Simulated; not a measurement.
# CH₅B₂N: reading failed and doubtful runs

Aim: try 3 inputs for CH₅B₂N as typed, read how each ends, and find what has to change.

The runs use an electronic-structure code, Gaussian basis; the settings change from run to run.

1 further run of the same task is left out (it didn't finish).

### Step 1. The relaxed structure

The structure was relaxed beforehand with PBE0-D4 in a triple-zeta def2 set.

SMILES `BB1CN1`, 9 atoms, charge 0, spin multiplicity 1.

Atoms are counted from 1 here; the program's logs count them from 0.

Bond lengths: B1–B2 1.632 Å, B1–H5 1.198 Å, B1–H6 1.197 Å, B2–C3 1.590 Å, B2–N4 1.356 Å, C3–N4 1.443 Å, C3–H7 1.088 Å, C3–H8 1.090 Å, N4–H9 1.003 Å. Angles: B2–B1–H5 121.0°, B2–B1–H6 122.0°, H5–B1–H6 116.8°, B1–B2–C3 146.8°, B1–B2–N4 155.1°, C3–B2–N4 58.0°, B2–C3–N4 52.8°, B2–C3–H7 121.4°, B2–C3–H8 118.9°, N4–C3–H7 116.7°, N4–C3–H8 118.4°, H7–C3–H8 114.6°, B2–N4–C3 69.2°, B2–N4–H9 148.3°, C3–N4–H9 134.0°.

### Step 2. Attempt 1

The input, in.yaml:

```yaml
crystal:
  periodic: [false, false, false]
  atoms:
    - {symbol: B, position_ang: [-0.545629, 0.995862, -0.745833]}
    - {symbol: B, position_ang: [-0.145608, 0.172687, 0.030761]}
    - {symbol: C, position_ang: [0.503395, -0.898849, 0.158821]}
    - {symbol: N, position_ang: [0.106932, -0.230683, 0.945434]}
    - {symbol: H, position_ang: [0.015748, 1.573647, -1.146721]}
    - {symbol: H, position_ang: [-1.644217, 1.032758, -0.988623]}
    - {symbol: H, position_ang: [0.034486, -1.605713, 0.089369]}
    - {symbol: H, position_ang: [1.230524, -0.944548, -0.007595]}
    - {symbol: H, position_ang: [0.389751, -0.105217, 1.651637]}
basis:
  gaussian: {orbitals: def2-TZVPD}
hamiltonian: {xc: {name: B2PLYP}}
accuracy: high
output: {forces: true}
```

Started as:

```
> dft run in.yaml --threads 2 --pin off --events-out ev --progress --plain --max-ram 4352MiB
```

What it wrote (excerpt; [...] marks lines left out):

```text
Functional definition: B2PLYP
  name "B2PLYP"
  cite "Grimme, J. Chem. Phys. 124, 034108 (2006) doi:10.1063/1.2148954"
  cite "Becke, Phys. Rev. A 38, 3098 (1988) doi:10.1103/PhysRevA.38.3098"
  cite "Lee, Yang & Parr, Phys. Rev. B 37, 785 (1988) doi:10.1103/PhysRevB.37.785"
[...]
2920 factors; integrals over basis functions are off by at most 3.7e-9 eV
[...]
mean field -3928.32515081 eV, -144.3632865779 hartree, gradient 4.5e-8 eV, S^2 0.000000; 0 other end points of the search recorded, 0 dependent functions left out
4 core orbitals not correlated: weight in the atoms' cores, before any rotation towards them, 1.000 or more for the frozen orbitals, at most 0.000 for the correlated occupied ones
reference -3928.32517759 eV, -144.3632875618 hartree; 10, 10 occupied and 179, 179 virtual orbitals, 2920 factors
second order -17.89266645 eV of doubles, -0.00000000 eV of singles
[...]
Total energy: -3933.15619753 eV, -144.5408242701 hartree
Atom 0 at    -0.545629     0.995862    -0.745833 Å, force   -15.207068     6.490378    -8.403688 eV/Å
Atom 1 at    -0.145608     0.172687     0.030761 Å, force    -9.280348    10.713233   -19.144793 eV/Å
Atom 2 at     0.503395    -0.898849     0.158821 Å, force    -9.344555   -13.326483    -9.011676 eV/Å
Atom 3 at     0.106932    -0.230683     0.945434 Å, force    -6.525812    -1.178537    32.982178 eV/Å
Atom 4 at     0.015748     1.573647    -1.146721 Å, force     9.090095     9.986118    -7.141687 eV/Å
Atom 5 at    -1.644217     1.032758    -0.988623 Å, force    -1.787878     0.201697    -0.805290 eV/Å
Atom 6 at     0.034486    -1.605713     0.089369 Å, force    -7.952213   -14.847677    -2.927597 eV/Å
Atom 7 at     1.230524    -0.944548    -0.007595 Å, force    33.361561    -2.465826    -7.963877 eV/Å
Atom 8 at     0.389751    -0.105217     1.651637 Å, force     7.646219     4.427097    22.416430 eV/Å
Dipole moment:     0.260856    -0.183657     0.390796 e Å
```

Wall time 45 s (2 threads of Arm Neoverse V1, shared host); peak memory 0.96 GiB.

Diagnosis: The run converged, but a converged run isn't a right one. The geometry is squeezed well below its size. The shortest distance is 0.75 Å (C3–H8), against 1.00 Å in the relaxed molecule. Its coordinates are also moved off the relaxed structure. Its energy is no property of the relaxed molecule. To mend it, use the relaxed coordinates.

### Step 3. Attempt 2

The input, in.yaml:

```yaml
crystal:
  periodic: [false, false, false]
  atoms:
    - {symbol: B, position_ang: [-0.436504, 0.796690, -0.596666]}
    - {symbol: B, position_ang: [-0.116487, 0.138150, 0.028710]}
    - {symbol: C, position_ang: [0.402716, -0.719079, 0.148233]}
    - {symbol: N, position_ang: [0.099803, -0.215304, 0.756347]}
    - {symbol: H, position_ang: [0.012598, 1.258917, -0.917376]}
    - {symbol: H, position_ang: [-1.127463, 0.826206, -0.790898]}
    - {symbol: H, position_ang: [0.023647, -1.498665, 0.071495]}
    - {symbol: H, position_ang: [0.984419, -0.755638, -0.006076]}
    - {symbol: H, position_ang: [0.267258, -0.098202, 1.321310]}
basis:
  gaussian: {orbitals: cc-pVTZ-DK, nuclear_model: gaussian}
hamiltonian: {xc: {name: wB97X}}
output: {forces: true}
```

Launched as before.

What it wrote (excerpt; [...] marks lines left out):

```text
Functional definition: wB97X
  name "wB97X"
  cite "Chai & Head-Gordon, J. Chem. Phys. 128, 084106 (2008) doi:10.1063/1.2834918"
  cite "Becke, J. Chem. Phys. 107, 8554 (1997) doi:10.1063/1.475007"
[...]
  # The coefficients of nought are those of the uniform gas.
[...]
      + exact_x_lr(omega)
[...]
      + integral(e_c_pw_opposite_spin*poly(b97_u_opposite, 1, cos1, cos2, cos3, cos4))
1069 factors; their error is unknown
247 factors; integrals over basis functions are off by at most 3.2e-6 eV
[...]
mean field -3861.85347804 eV, -141.9204976595 hartree, gradient 8.3e-5 eV, S^2 0.000000; 0 other end points of the search recorded, 0 dependent functions left out
[...]
reference -3861.85344863 eV, -141.9204965788 hartree; 14, 14 occupied and 176, 176 virtual orbitals, 1069 factors
Total energy: -3861.85344863 eV, -141.9204965788 hartree
Relativity: scalar
Atom 0 at    -0.436504     0.796690    -0.596666 Å, force    -7.274599    16.801907   -14.880844 eV/Å
Atom 1 at    -0.116487     0.138150     0.028710 Å, force   -34.012367    43.966196   -58.797709 eV/Å
Atom 2 at     0.402716    -0.719079     0.148233 Å, force    -6.686605   -96.303121   -61.506979 eV/Å
Atom 3 at     0.099803    -0.215304     0.756347 Å, force   -33.752488    11.251201   115.546040 eV/Å
Atom 4 at     0.012598     1.258917    -0.917376 Å, force    25.522252    27.406865   -19.121367 eV/Å
Atom 5 at    -1.127463     0.826206    -0.790898 Å, force   -40.489248     1.931624   -12.384769 eV/Å
Atom 6 at     0.023647    -1.498665     0.071495 Å, force    -5.834791   -15.076259    -3.881333 eV/Å
Atom 7 at     0.984419    -0.755638    -0.006076 Å, force    81.654340    -7.141438   -22.760771 eV/Å
Atom 8 at     0.267258    -0.098202     1.321310 Å, force    20.873505    17.163024    77.787731 eV/Å
Dipole moment:     0.229570    -0.178648     0.462906 e Å
```

Run time: 8 s. Hardware: 2 threads of Arm Neoverse V1, shared host; peak memory 0.49 GiB.

Diagnosis: It ended without an error, which proves nothing about the input. The geometry is squeezed well below its size. The shortest distance is 0.60 Å (N4–H9), against 1.00 Å in the relaxed molecule. Its energy is no property of the relaxed molecule. To mend it, use the relaxed coordinates.

### Step 4. Attempt 3

The input, in.yaml:

```yaml
crystal:
  periodic: [false, false, false]
  atoms:
    - {symbol: B, position_ang: [-0.727506, 1.327817, -0.994444]}
    - {symbol: B, position_ang: [-0.166410, 0.197357, 0.041015]}
    - {symbol: C, position_ang: [0.575308, -1.198465, 0.211761]}
    - {symbol: N, position_ang: [0.142575, -0.307577, 1.260579]}
    - {symbol: H, position_ang: [0.017997, 2.098196, -1.528961]}
    - {symbol: H, position_ang: [-1.879106, 1.377010, -1.318164]}
    - {symbol: H, position_ang: [0.039412, -2.140951, 0.119158]}
    - {symbol: H, position_ang: [1.640699, -1.259397, -0.010126]}
    - {symbol: H, position_ang: [0.445429, -0.140289, 2.202183]}
basis:
  gaussian: {orbitals: "6-31G*"}
magnetization: {spin_polarized: true, initial_magnetization: 6}
hamiltonian: {xc: {name: SVWN5}}
output: {forces: true}
```

Same command.

What it wrote (excerpt; [...] marks lines left out):

```text
Functional definition: SVWN5
  name "SVWN5"
  cite "Dirac, Proc. Camb. Phil. Soc. 26, 376 (1930) doi:10.1017/S0305004100016108"
  cite "Slater, Phys. Rev. 81, 385 (1951) doi:10.1103/PhysRev.81.385"
  cite "Vosko, Wilk & Nusair, Can. J. Phys. 58, 1200 (1980) doi:10.1139/p80-159"
[...]
849 factors; their error is unknown
[...]
mean field -3903.77038695 eV, -143.4609156497 hartree, gradient 1.4e-5 eV, S^2 12.003427; 8 other end points of the search recorded, 0 dependent functions left out
[...]
reference -3903.77040936 eV, -143.4609164732 hartree; 17, 11 occupied and 53, 59 virtual orbitals, 849 factors
Total energy: -3903.77040936 eV, -143.4609164732 hartree
Atom 0 at    -0.727506     1.327817    -0.994444 Å, force    -1.716228     0.737365    -0.629978 eV/Å
Atom 1 at    -0.166410     0.197357     0.041015 Å, force    -2.293610     4.523874    -5.651735 eV/Å
Atom 2 at     0.575308    -1.198465     0.211761 Å, force     2.134183    -4.391503    -1.401261 eV/Å
Atom 3 at     0.142575    -0.307577     1.260579 Å, force    -0.789603    -2.528573     2.385298 eV/Å
Atom 4 at     0.017997     2.098196    -1.528961 Å, force     1.653296     0.607764    -0.286156 eV/Å
Atom 5 at    -1.879106     1.377010    -1.318164 Å, force    -0.925947    -0.204160     0.056967 eV/Å
Atom 6 at     0.039412    -2.140951     0.119158 Å, force    -0.538054    -0.479727    -0.284391 eV/Å
Atom 7 at     1.640699    -1.259397    -0.010126 Å, force     0.737376     0.129411     0.101391 eV/Å
Atom 8 at     0.445429    -0.140289     2.202183 Å, force     1.738587     1.605549     5.709866 eV/Å
Dipole moment:     0.201899    -0.423151    -0.216358 e Å
```

Wall time 2.2 s (2 threads of Arm Neoverse V1, shared host).

**Diagnosis.** The run converged, but a converged run isn't a right one. The spin is set far too high for this molecule. It asks for 6 unpaired electrons; the ground state has 0. Its energy belongs to an excited spin state, not the ground state. To mend it, set initial_magnetization back to that of the ground state.

### Step 5. Summary

```
attempt              level      ended                                           cause   time
      1  B2PLYP/def2-TZVPD  converged    the geometry is squeezed well below its size   45 s
      2   wB97X/cc-pVTZ-DK  converged    the geometry is squeezed well below its size    8 s
      3       SVWN5/6-31G*  converged  the spin is set far too high for this molecule  2.2 s
```

In words: 3 converged. The dangerous case is the input that converges on a wrong geometry, charge, spin, basis or grid: often only a look at the input shows it.
